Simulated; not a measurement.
# B3Ru2: a trial structure relaxed, part 3 of 3

Aim: relax B3Ru2 from this start, structure reported for this formula (P6_3/mmc, No. 194), and see where it ends.

DFT PBE, scalar-relativistic, plane waves, PAW.

## Step 5: The same system, input altered

File input.yaml:

```yaml
crystal:
  lattice:
    - [2.9188708829, 0.0, 0.0]
    - [-1.4594354414, 2.5278163349, 0.0]
    - [0.0, 0.0, 12.8155144917]
  atoms:
    - { symbol: B, position: [0.3333333333, 0.6666666667, 0.9694616773], spin: 2.0 }
    - { symbol: B, position: [0.6666666667, 0.3333333333, 0.4694616773], spin: 1.0 }
    - { symbol: B, position: [0.3333333333, 0.6666666667, 0.5305383227], spin: 3.0 }
    - { symbol: B, position: [0.6666666667, 0.3333333333, 0.0305383227], spin: 3.0 }
    - { symbol: B, position: [0.3333333333, 0.6666666667, 0.75], spin: 3.0 }
    - { symbol: B, position: [0.6666666667, 0.3333333333, 0.25], spin: 1.0 }
    - { symbol: Ru, position: [0.3333333333, 0.6666666667, 0.1399214313], spin: 2.0 }
    - { symbol: Ru, position: [0.6666666667, 0.3333333333, 0.6399214313], spin: 3.0 }
    - { symbol: Ru, position: [0.3333333333, 0.6666666667, 0.3600785687], spin: 2.0 }
    - { symbol: Ru, position: [0.6666666667, 0.3333333333, 0.8600785687], spin: 1.0 }
basis:
  ecutwfc: 420
kpoints:
  mp_grid: { grid: [12, 12, 4] }
hamiltonian:
  xc: pbe
scf:
  occupations: { method: gaussian, width: 0.1 }
output:
  forces: true
  eigenvalues: true
  stress: true
magnetization:
  spin_polarized: true
accuracy: high
```

Started as:

```
> dft run input.yaml --threads 1 --pin off --max-ram 2560MiB --backend cpu --events-out ev --progress --plain --runs-dir out
```

Log:

```text
Warning: where an SCF of this run starts from atoms to list the orders of its open shells, B (site 0, from 0) starts with 1.00 μB on its 2p shell, in the place of the 2.00 μB that the deck gives it: its open shells can hold no more by Hund's first rule. To start from spheres of the given moment, type scf.initial_density.shell_occupations: []
Warning: where an SCF of this run starts from atoms to list the orders of its open shells, B (sites 2, 3, 4, from 0) starts with 1.00 μB on its 2p shell, in the place of the 3.00 μB that the deck gives it: its open shells can hold no more by Hund's first rule. To start from spheres of the given moment, type scf.initial_density.shell_occupations: []
Warning: RAYON_NUM_THREADS=1 ignored (pool sized by the plan → 1); use --threads N
Engine: dft, aarch64-unknown-linux-gnu
Pseudopotentials: kind: paw
Pseudopotential: B, paw, valence charge 3, recommended cutoff 420 eV (normal), B.paw
Pseudopotential: Ru, paw, valence charge 16, recommended cutoff 420 eV (normal), Ru.paw
Functional definition: PBE
  parameter kappa = 0.804
  parameter beta = 0.06672455060314922
  exchange = pbe_x(kappa = kappa, mu = beta*pi^2/3)
  correlation = pbe_c(beta = beta)
Crystal: 10 atoms, lattice volume = 94.558 Å³
Basis set: ecut = 420 eV, 1831 PW (Γ), exchange–correlation on 48×48×200 points (8 copies of the dense FFT grid, shifted against one another)
Bands: 62, of which v1, the nominal top of the filled ones, is band 41 counted from 1 (40 counted from 0)
Symmetry: 6 space group operations
Space group: P3m1 (ITA 156), of the structure as read, at distance tolerance 4.6e-5 Å
Magnetic group: BNS 156.49 (UNI 1279), of the structure as read, at distance tolerance 4.6e-5 Å
k-points: 69 of 576 (time reversal used)
Non-local potential: B, projectors of the file, l = 0: 2, l = 1: 2, l = 2: 1
Non-local potential: Ru, projectors of the file, l = 0: 3, l = 1: 2, l = 2: 2, l = 3: 1
PAW form: soft (Blöchl's): semilocal exchange-correlation on the pseudo side does not see the compensation charge
PAW one-centre angular grid: B, 110 points (default); XC on 64 Gauss nodes
PAW one-centre angular grid: Ru, 590 points (default); XC on 64 Gauss nodes
Initial density: superposition of atomic densities (chi_scale 0.1, normalization cell)
Starting moments: Σ|m| = 21 μB on 10 of 10 sites
Initial wavefunctions: pseudopotential atomic-orbital guess
Functional: x = pbe(κ = 0.804, μ = 0.2195149727645171), c = pbe(β = 0.06672455060314922)
SCF iter   1: F=—  HF=-24433.833661 eV  |F-HF|=—  |Δ(HF+E_count)|=         —  Δρ=1.31e-1 (↑1.31e-1 ↓8.44e-2)  dr2=1.40e1  dr2_m=7.90e0  M=0.633 μB ∫|m|=0.663 μB  β_m=0.30  ethr=3.10e-3  ⟨swp⟩=5.9  Hψ=31234  notcnv=0
Mixer restart at iter 1: flushing history
preconditioner: auto → Kerker (q_TF=auto, 2.664 Å⁻¹)  [metal: Δε(μ)=0.009 eV  Ē_g=11.229 eV  σ=0.100 eV  W_gap=0.05  n_scr=28 (ndim 8)  ℏωp=27.0 eV  f_vac=0.000  D(μ)=2.29/eV (n_scr^D=8)]
spin=Collinear: Kerker preconditioning applied to the charge; magnetization (m = ρ↑ − ρ↓) channel mixes plain (no charge-response kernel on spin).
SCF iter   2: F=—  HF=-24442.684187 eV  |F-HF|=—  |Δ(HF+E_count)|=    8.85e0  Δρ=9.15e-2 (↑9.15e-2 ↓6.11e-2)  dr2=7.07e0  dr2_m=3.99e0  M=0.519 μB ∫|m|=0.557 μB  β_m=0.65  ethr=3.10e-3  ⟨swp⟩=2.8  Hψ=16296  notcnv=0  defer=974
SCF iter   3: F=—  HF=-24453.642434 eV  |F-HF|=—  |Δ(HF+E_count)|=    1.10e1  Δρ=9.03e-3 (↑8.02e-3 ↓9.03e-3)  dr2=3.75e-1  dr2_m=1.17e-2  M=0.051 μB ∫|m|=0.075 μB  β_m=0.82  ethr=3.10e-3  ⟨swp⟩=3.0  Hψ=17245  notcnv=0  defer=974
SCF iter   4: F=—  HF=-24453.530722 eV  |F-HF|=—  |Δ(HF+E_count)|=   1.12e-1  Δρ=1.70e-3 (↑1.70e-3 ↓1.60e-3)  dr2=1.45e-2  dr2_m=5.81e-4  M=-0.006 μB ∫|m|=0.010 μB  β_m=0.87  ethr=4.58e-4  ⟨swp⟩=3.1  Hψ=16183  notcnv=0  defer=1018
SCF iter   5: F=—  HF=-24453.549731 eV  |F-HF|=—  |Δ(HF+E_count)|=   1.90e-2  Δρ=8.46e-4 (↑7.68e-4 ↓8.46e-4)  dr2=2.95e-3  dr2_m=1.42e-5  M=-0.000 μB ∫|m|=0.003 μB  β_m=0.93  ethr=1.77e-5  ⟨swp⟩=2.4  Hψ=11705  notcnv=0  defer=1018
SCF iter   6: F=—  HF=-24453.551781 eV  |F-HF|=—  |Δ(HF+E_count)|=   2.05e-3  Δρ=2.92e-4 (↑2.73e-4 ↓2.92e-4)  dr2=6.36e-4  dr2_m=2.58e-6  M=0.000 μB ∫|m|=0.001 μB  β_m=0.97  ethr=3.59e-6  ⟨swp⟩=2.0  Hψ=11002  notcnv=0  defer=1018
SCF iter   7: F=—  HF=-24453.551682 eV  |F-HF|=—  |Δ(HF+E_count)|=   9.87e-5  Δρ=6.78e-5 (↑6.78e-5 ↓6.77e-5)  dr2=2.03e-5  dr2_m=5.65e-8  M=0.000 μB ∫|m|=0.000 μB  β_m=0.98  ethr=7.75e-7  ⟨swp⟩=2.2  Hψ=10809  notcnv=0  defer=1018
SCF iter   8: F=—  HF=-24453.551691 eV  |F-HF|=—  |Δ(HF+E_count)|=   8.70e-6  Δρ=2.37e-5 (↑2.31e-5 ↓2.37e-5)  dr2=4.20e-6  dr2_m=1.59e-9  M=-0.000 μB ∫|m|=0.000 μB  β_m=0.99  ethr=2.48e-8  ⟨swp⟩=2.2  Hψ=13770  notcnv=0  defer=1018
SCF iter   9: F=—  HF=-24453.551691 eV  |F-HF|=—  |Δ(HF+E_count)|=   1.77e-7  Δρ=8.41e-6 (↑8.25e-6 ↓8.41e-6)  dr2=6.06e-7  dr2_m=4.50e-10  M=-0.000 μB ∫|m|=0.000 μB  β_m=1.00  ethr=5.12e-9  ⟨swp⟩=2.6  Hψ=12658  notcnv=0  defer=1018
SCF iter  10: F=—  HF=-24453.551691 eV  |F-HF|=—  |Δ(HF+E_count)|=   4.14e-8  Δρ=3.44e-6 (↑3.19e-6 ↓3.44e-6)  dr2=5.41e-8  dr2_m=7.32e-11  M=0.000 μB ∫|m|=0.000 μB  β_m=1.00  ethr=7.39e-10  ⟨swp⟩=2.4  Hψ=11094  notcnv=0  defer=1018
Error: SIGTERM received: cancelled by the caller after 10 completed SCF iterations
```

Run time: 79 s. Hardware: 1 thread of Arm Neoverse V2, shared host.

## Step 6: Why it ended so

The job was cancelled at its limit on wall time, after 10 SCF iterations. It gives no final result.

The size of the job: 10 atoms, 62 bands, 10 SCF cycles over all loops.

The cure: restart with a longer limit.

## Step 7: Results

This closing draws on all 3 parts. Changes of volume or cell count from the first structure of part 1.

Formation energies count from the elements, computed with the same settings in runs not shown here.

```
                          quantity                                                                        value
                              cell  a = 2.919 Å, b = 2.919 Å, c = 12.816 Å, α = 90.00°, β = 90.00°, γ = 120.00°
                       space group                                                           P6_3/mmc (No. 194)
                            volume                                                                 9.46 Å³/atom
                   gap on the mesh                                                                 none (metal)
formation energy from the elements                                                               -0.330 eV/atom
```

The space group stayed P6_3/mmc, and from the first guess the volume went from 9.36 to 9.46 Å³/atom. With -0.33 eV/atom it lies under the elements, which doesn't yet make it stable against other compounds of them.
